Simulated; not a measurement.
# HfRu: how the settings move a single-point run

How sensitive is a single-point run of HfRu to its settings? A reference run comes first, then two runs with altered input.

Computed with an electronic-structure code (reference: DFT, PBEsol, PAW with the program's default frozen-core files, scalar-relativistic, unless a step's input says otherwise).

1 further run of the same task is left out (it didn't finish). Runs told in other sessions of the task aren't counted.

## (1) The system as given

Symmetry: R3m, No. 160, trigonal system. Conventional cell: a = 4.572 Å, b = 4.572 Å, c = 5.600 Å, α = 90.00°, β = 90.00°, γ = 120.00°. Hf (site symmetry 3m) has 8 Ru at 2.63 to 2.97 Å in its first shell of neighbours. Around Ru (site symmetry 3m) lie 8 Hf at 2.63 to 2.97 Å.

As a file:

```
Hf Ru
1.0
     3.23300    0.00000    0.00000
     0.00000    3.23300    0.00000
     0.00000    0.00000    3.23300
Hf Ru
1 1
Direct
  0.98500 0.98500 0.98500
  0.51500 0.51500 0.51500
```

## (2) Reference

Input file input.yaml:

```yaml
crystal:
  lattice:
    - [3.233, 0.0, 0.0]
    - [0.0, 3.233, 0.0]
    - [0.0, 0.0, 3.233]
  atoms:
    - { symbol: Hf, position: [-0.015, -0.015, -0.015] }
    - { symbol: Ru, position: [0.515, 0.515, 0.515] }
kpoints:
  mp_grid: { grid: [9, 9, 9] }
scf:
  occupations: { method: fermi_dirac, width: 0.05 }
hamiltonian:
  xc: pbesol
  pseudopotentials: { kind: paw }
output:
  forces: true
  stress: true
  eigenvalues: true
  populations: true
  write_density: true
  write_potential: true
  elf: true
  volumetric_format: npy
```

Started as:

```
dft run input.yaml --threads 1 --pin off --max-ram 2048MiB --backend cpu --events-out ev --progress --plain --runs-dir out
```

From the output:

```text
[...]
Basis set: ecut = 420 eV, 691 PW (Γ), exchange–correlation on 48×48×48 points (8 copies of the dense FFT grid, shifted against one another)
[...]
k-points: 85 of 729 (time reversal used)
[...]
SCF iter   1: F=—  HF=-21415.971523 eV  |F-HF|=—  |Δ(HF+E_count)|=         —  Δρ=1.53e-2  dr2=1.38e-1  ethr=1.77e-3  ⟨swp⟩=5.7  Hψ=8922  notcnv=0
preconditioner: auto → Kerker (q_TF=auto, 2.829 Å⁻¹)  [metal: Δε(μ)=0.019 eV  Ē_g=14.921 eV  σ=0.050 eV  W_gap=0.09  n_scr=18 (ndim 8)  ℏωp=36.1 eV  f_vac=0.000  D(μ)=0.65/eV (n_scr^D=0)]
SCF iter   2: F=—  HF=-21415.958902 eV  |F-HF|=—  |Δ(HF+E_count)|=   1.26e-2  Δρ=7.49e-3  dr2=3.68e-2  ethr=3.28e-4  ⟨swp⟩=1.8  Hψ=3107  notcnv=0  defer=6
[...]
SCF iter   6: F=—  HF=-21415.954167 eV  |F-HF|=—  |Δ(HF+E_count)|=   1.46e-5  Δρ=6.04e-5  dr2=9.64e-7  ethr=1.94e-8  ⟨swp⟩=2.0  Hψ=3967  notcnv=0  defer=13
SCF iter   7: F=-21415.954167 eV  HF=-21415.954167 eV  |F-HF|=4.74e-8  |Δ(HF+E_count)|=   1.74e-7  Δρ=1.76e-5  dr2=9.20e-8  ethr=2.38e-10  ⟨swp⟩=7.2  Hψ=15414  notcnv=0
[...]
SCF converged after 7 iterations
Free energy (F): -21415.954167 eV
[...]
E sigma→0 (E₀):  -21415.951492 eV
[...]
Fermi energy:    22.652395 eV
[...]
  P = ⅓ Tr σ = -2.7572 GPa (-27.572 kbar)
[...]
```

It took 12 s on 1 thread of Arm Neoverse V1, shared host; peak memory 0.38 GiB.

## (3) Variant: mp_grid.grid [6, 6, 6], eigensolver.kind davidson, basis.precision f64

input.yaml, as its differences from that of step 2:

```diff
@@ -9,5 +9,6 @@
 kpoints:
-  mp_grid: { grid: [9, 9, 9] }
+  mp_grid: { grid: [6, 6, 6] }
 scf:
   occupations: { method: fermi_dirac, width: 0.05 }
+  eigensolver: { kind: davidson }
 hamiltonian:
@@ -20,5 +21,3 @@
   populations: true
-  write_density: true
-  write_potential: true
-  elf: true
-  volumetric_format: npy
+basis:
+  precision: f64
```

Started as:

```
dft run input.yaml --threads 1 --pin off --max-ram 2048MiB --backend cpu --events-out ev --progress --plain --runs-dir out
```

Output (excerpt; [...] marks lines left out):

```text
[...]
Pseudopotentials: kind: paw
Pseudopotential: Hf, paw, valence charge 26, recommended cutoff 420 eV (normal)
Pseudopotential: Ru, paw, valence charge 16, recommended cutoff 420 eV (normal)
Functional definition: PBEsol
[...]
Crystal: 2 atoms, lattice volume = 33.792 Å³
Basis set: ecut = 420 eV, 691 PW (Γ), exchange–correlation on 48×48×48 points (8 copies of the dense FFT grid, shifted against one another)
Bands: 26, of which v1, the nominal top of the filled ones, is band 21 counted from 1 (20 counted from 0)
Symmetry: 6 space group operations
Space group: R3m (ITA 160), of the structure as read, at distance tolerance 3.2e-5 Å
k-points: 32 of 216 (time reversal used)
[...]
SCF iter   1: F=—  HF=-21415.924427 eV  |F-HF|=—  |Δ(HF+E_count)|=         —  Δρ=1.81e-2  dr2=1.96e-1  ethr=1.77e-3  ⟨swp⟩=5.2  Hψ=3102  notcnv=0
[...]
SCF iter   8: F=-21415.902767 eV  HF=-21415.902767 eV  |F-HF|=3.09e-9  |Δ(HF+E_count)|=   8.92e-9  Δρ=4.01e-6  dr2=4.34e-9  ethr=3.10e-10  ⟨swp⟩=3.3  Hψ=2023  notcnv=0
[...]
SCF converged after 8 iterations
Free energy (F): -21415.902767 eV
[...]
E sigma→0 (E₀):  -21415.898929 eV
Entropy (-TS):   -0.007677 eV (-3.838 meV/atom)
Fermi energy:    22.679137 eV
[...]
--- Forces (eV/Å), atoms counted from 1 ---
  atom   1  Hf     0.59563323     0.59563323     0.59563323
  atom   2  Ru    -0.59562568    -0.59562568    -0.59562568
[...]
--- Stress (GPa, compression-positive) ---
       -2.443497       0.559670       0.559670
        0.559670      -2.443497       0.559670
        0.559670       0.559670      -2.443497
  P = ⅓ Tr σ = -2.4435 GPa (-24.435 kbar)
--- Band table (eV; the first three rows and the last of 32) ---
  k-point 0: bands = ["-49.9263", "-39.2649", "-19.9508", "-19.9357", "-19.9357", "-7.8066", "-7.8033", "-7.8033", "10.8005", "10.8005", "10.8021", "10.8138", "10.8138", "10.8138", "10.8246", "14.7303", "17.6656", "17.6656", "20.9002", "21.0199", "21.0199", "24.5950", "24.5950", [...]
--- Löwdin populations: 2 sites ---
  site symbol       q [e]
     0     Hf     25.7612
     1     Ru     16.0839
  spilling = 0.003688 (of n_electrons = 42.000000)
```

Wall time 5.4 s (1 thread of Arm Neoverse V1, shared host); peak memory 0.31 GiB.

Changing the k-point mesh, solver and arithmetic precision moves the energy by +25.7 meV/atom, and the pressure goes from -2.8 to -2.4 GPa. The energy is not variational in the mesh, so the sign tells nothing. The other settings changed steer the path, not the converged energy, so the shift is the mesh's. These settings are too coarse to quote as the system's properties.

## (4) Changing settings: structure, eigensolver.kind davidson, basis.precision f64, spin_polarized true

input.yaml, as its differences from that of step 2:

```diff
@@ -6,4 +6,4 @@
   atoms:
-    - { symbol: Hf, position: [-0.015, -0.015, -0.015] }
-    - { symbol: Ru, position: [0.515, 0.515, 0.515] }
+    - { symbol: Hf, position: [-0.045, -0.045, -0.045], spin: 0.2 }
+    - { symbol: Ru, position: [0.545, 0.545, 0.545], spin: 0.2 }
 kpoints:
@@ -12,2 +12,3 @@
   occupations: { method: fermi_dirac, width: 0.05 }
+  eigensolver: { kind: davidson }
 hamiltonian:
@@ -24 +25,5 @@
   volumetric_format: npy
+basis:
+  precision: f64
+magnetization:
+  spin_polarized: true
```

Started as:

```
dft run input.yaml --threads 1 --pin off --max-ram 2048MiB --backend cpu --events-out ev --progress --plain --runs-dir out
```

Output (excerpt; [...] marks lines left out):

```text
[...]
[... 4 set-up lines as earlier in the session ...]
[...]
Crystal: 2 atoms, lattice volume = 33.792 Å³
Basis set: ecut = 420 eV, 691 PW (Γ), exchange–correlation on 48×48×48 points (8 copies of the dense FFT grid, shifted against one another)
Bands: 26, of which v1, the nominal top of the filled ones, is band 21 counted from 1 (20 counted from 0)
[... 2 set-up lines as earlier in the session ...]
Magnetic group: BNS 160.65 (UNI 1295), of the structure as read, at distance tolerance 3.2e-5 Å
k-points: 85 of 729 (time reversal used)
[...]
Starting moments: Σ|m| = 0.4 μB on 2 of 2 sites
[...]
WARN: the starting moments were not kept: the SCF closed with an absolute magnetisation of 6.4e-7 μB, where they sum to 0.4 μB in size (2 sites). That is at most 0.1 of that sum. Measured as dr2_m measures the in/out step, that magnetisation stands 8.4e-14 eV from none, at or under the [...]
SCF converged after 12 iterations
Magnetization: -0.0000 μB (21.0000 up, 21.0000 down)
Absolute magnetization: 0.0000 μB (∫|ρ↑−ρ↓|, with the PAW one-centre terms)
Spin contamination: 0.0000 ħ² per cell (⟨S²⟩ above its minimum at these occupations)
Per-site moments (μB) at R_I (Å): [(7.636671504637841e-8, 0.947052689119669), (-3.093655295193828e-7, 0.947052689119669)]
Free energy (F): -21415.133473 eV
[...]
E sigma→0 (E₀):  -21415.131557 eV
Entropy (-TS):   -0.003832 eV (-1.916 meV/atom)
Fermi energy:    22.701331 eV
[...]
--- Forces (eV/Å), atoms counted from 1 ---
  atom   1  Hf     2.60665788     2.60665788     2.60665788
  atom   2  Ru    -2.60671937    -2.60671937    -2.60671937
[...]
--- Stress (GPa, compression-positive) ---
       12.153032       8.071786       8.071786
        8.071786      12.153032       8.071786
        8.071786       8.071786      12.153032
  P = ⅓ Tr σ = 12.1530 GPa (121.530 kbar)
--- Band table (eV; the first three rows and the last of 170) ---
[... band rows left out ...]
[...]
--- Löwdin populations: 2 sites ---
  site symbol       q [e]    m [muB]
     0     Hf     25.7500     0.0000
     1     Ru     16.1119    -0.0000
  spilling = 0.003288 (of n_electrons = 42.000000)
```

Wall time 40 s (1 thread of Arm Neoverse V1, shared host); peak memory 0.38 GiB.

Changing the structure, solver, arithmetic precision and spin polarisation moves the energy by +410.3 meV/atom, and the pressure goes from -2.8 to 12.2 GPa and the largest force goes from 1.03 to 4.51 eV/Å. The moments died out, so spin adds nothing to this shift. Cost: 12 SCF cycles against 7, 40 s against 12 s.

## (5) Side by side

| run | ending | energy change | pressure (GPa) | gap (eV) | force (eV/Å) | cycles | time |
| --- | --- | --- | --- | --- | --- | --- | --- |
| reference | converged | 0 | -2.8 | 0.00 | 1.03 | 7 | 12 s |
| 1: mp_grid.grid [6, 6, 6], eigensolver.kind davidson, basis.precision f64 | converged | +25.7 meV/atom | -2.4 | 0.00 | 1.03 | 8 | 5.4 s |
| 2: structure, eigensolver.kind davidson, basis.precision f64, spin_polarized true | converged | +410.3 meV/atom | 12.2 | 0.00 | 4.51 | 12 | 40 s |

Times don't compare one to one where runs were asked for different outputs or read a saved state (see the inputs); cycles may leave out searches for a lower state.

Residual by cycle in the longest SCF loop of each run; runs are numbered as in the table. The quantity is the density residual dr2, in eV.

| cycle | reference | run 1 | run 2 |
| --- | --- | --- | --- |
| 1 | 0.138 | 0.196 | 19 |
| 2 | 0.0368 | 0.0556 | 7.49 |
| 3 | 6.7e-4 | 6.4e-4 | 0.134 |
| 4 | 1.7e-4 | 2.8e-4 | 0.113 |
| 5 | 8.2e-6 | 2.3e-5 | 0.0316 |
| 6 | 9.6e-7 | 2.0e-6 | 0.00217 |
| 7 | 9.2e-8 | 1.3e-7 | 1.6e-4 |
| 8 | - | 4.3e-9 | 2.1e-5 |
| 9 | - | - | 3.0e-6 |
| 10 | - | - | 6.7e-7 |
| 11 | - | - | 1.9e-8 |
| 12 | - | - | 2.2e-8 |

«mp_grid.grid [6, 6, 6], eigensolver.kind davidson, basis.precision f64» moves the energy by +25.7 meV/atom.
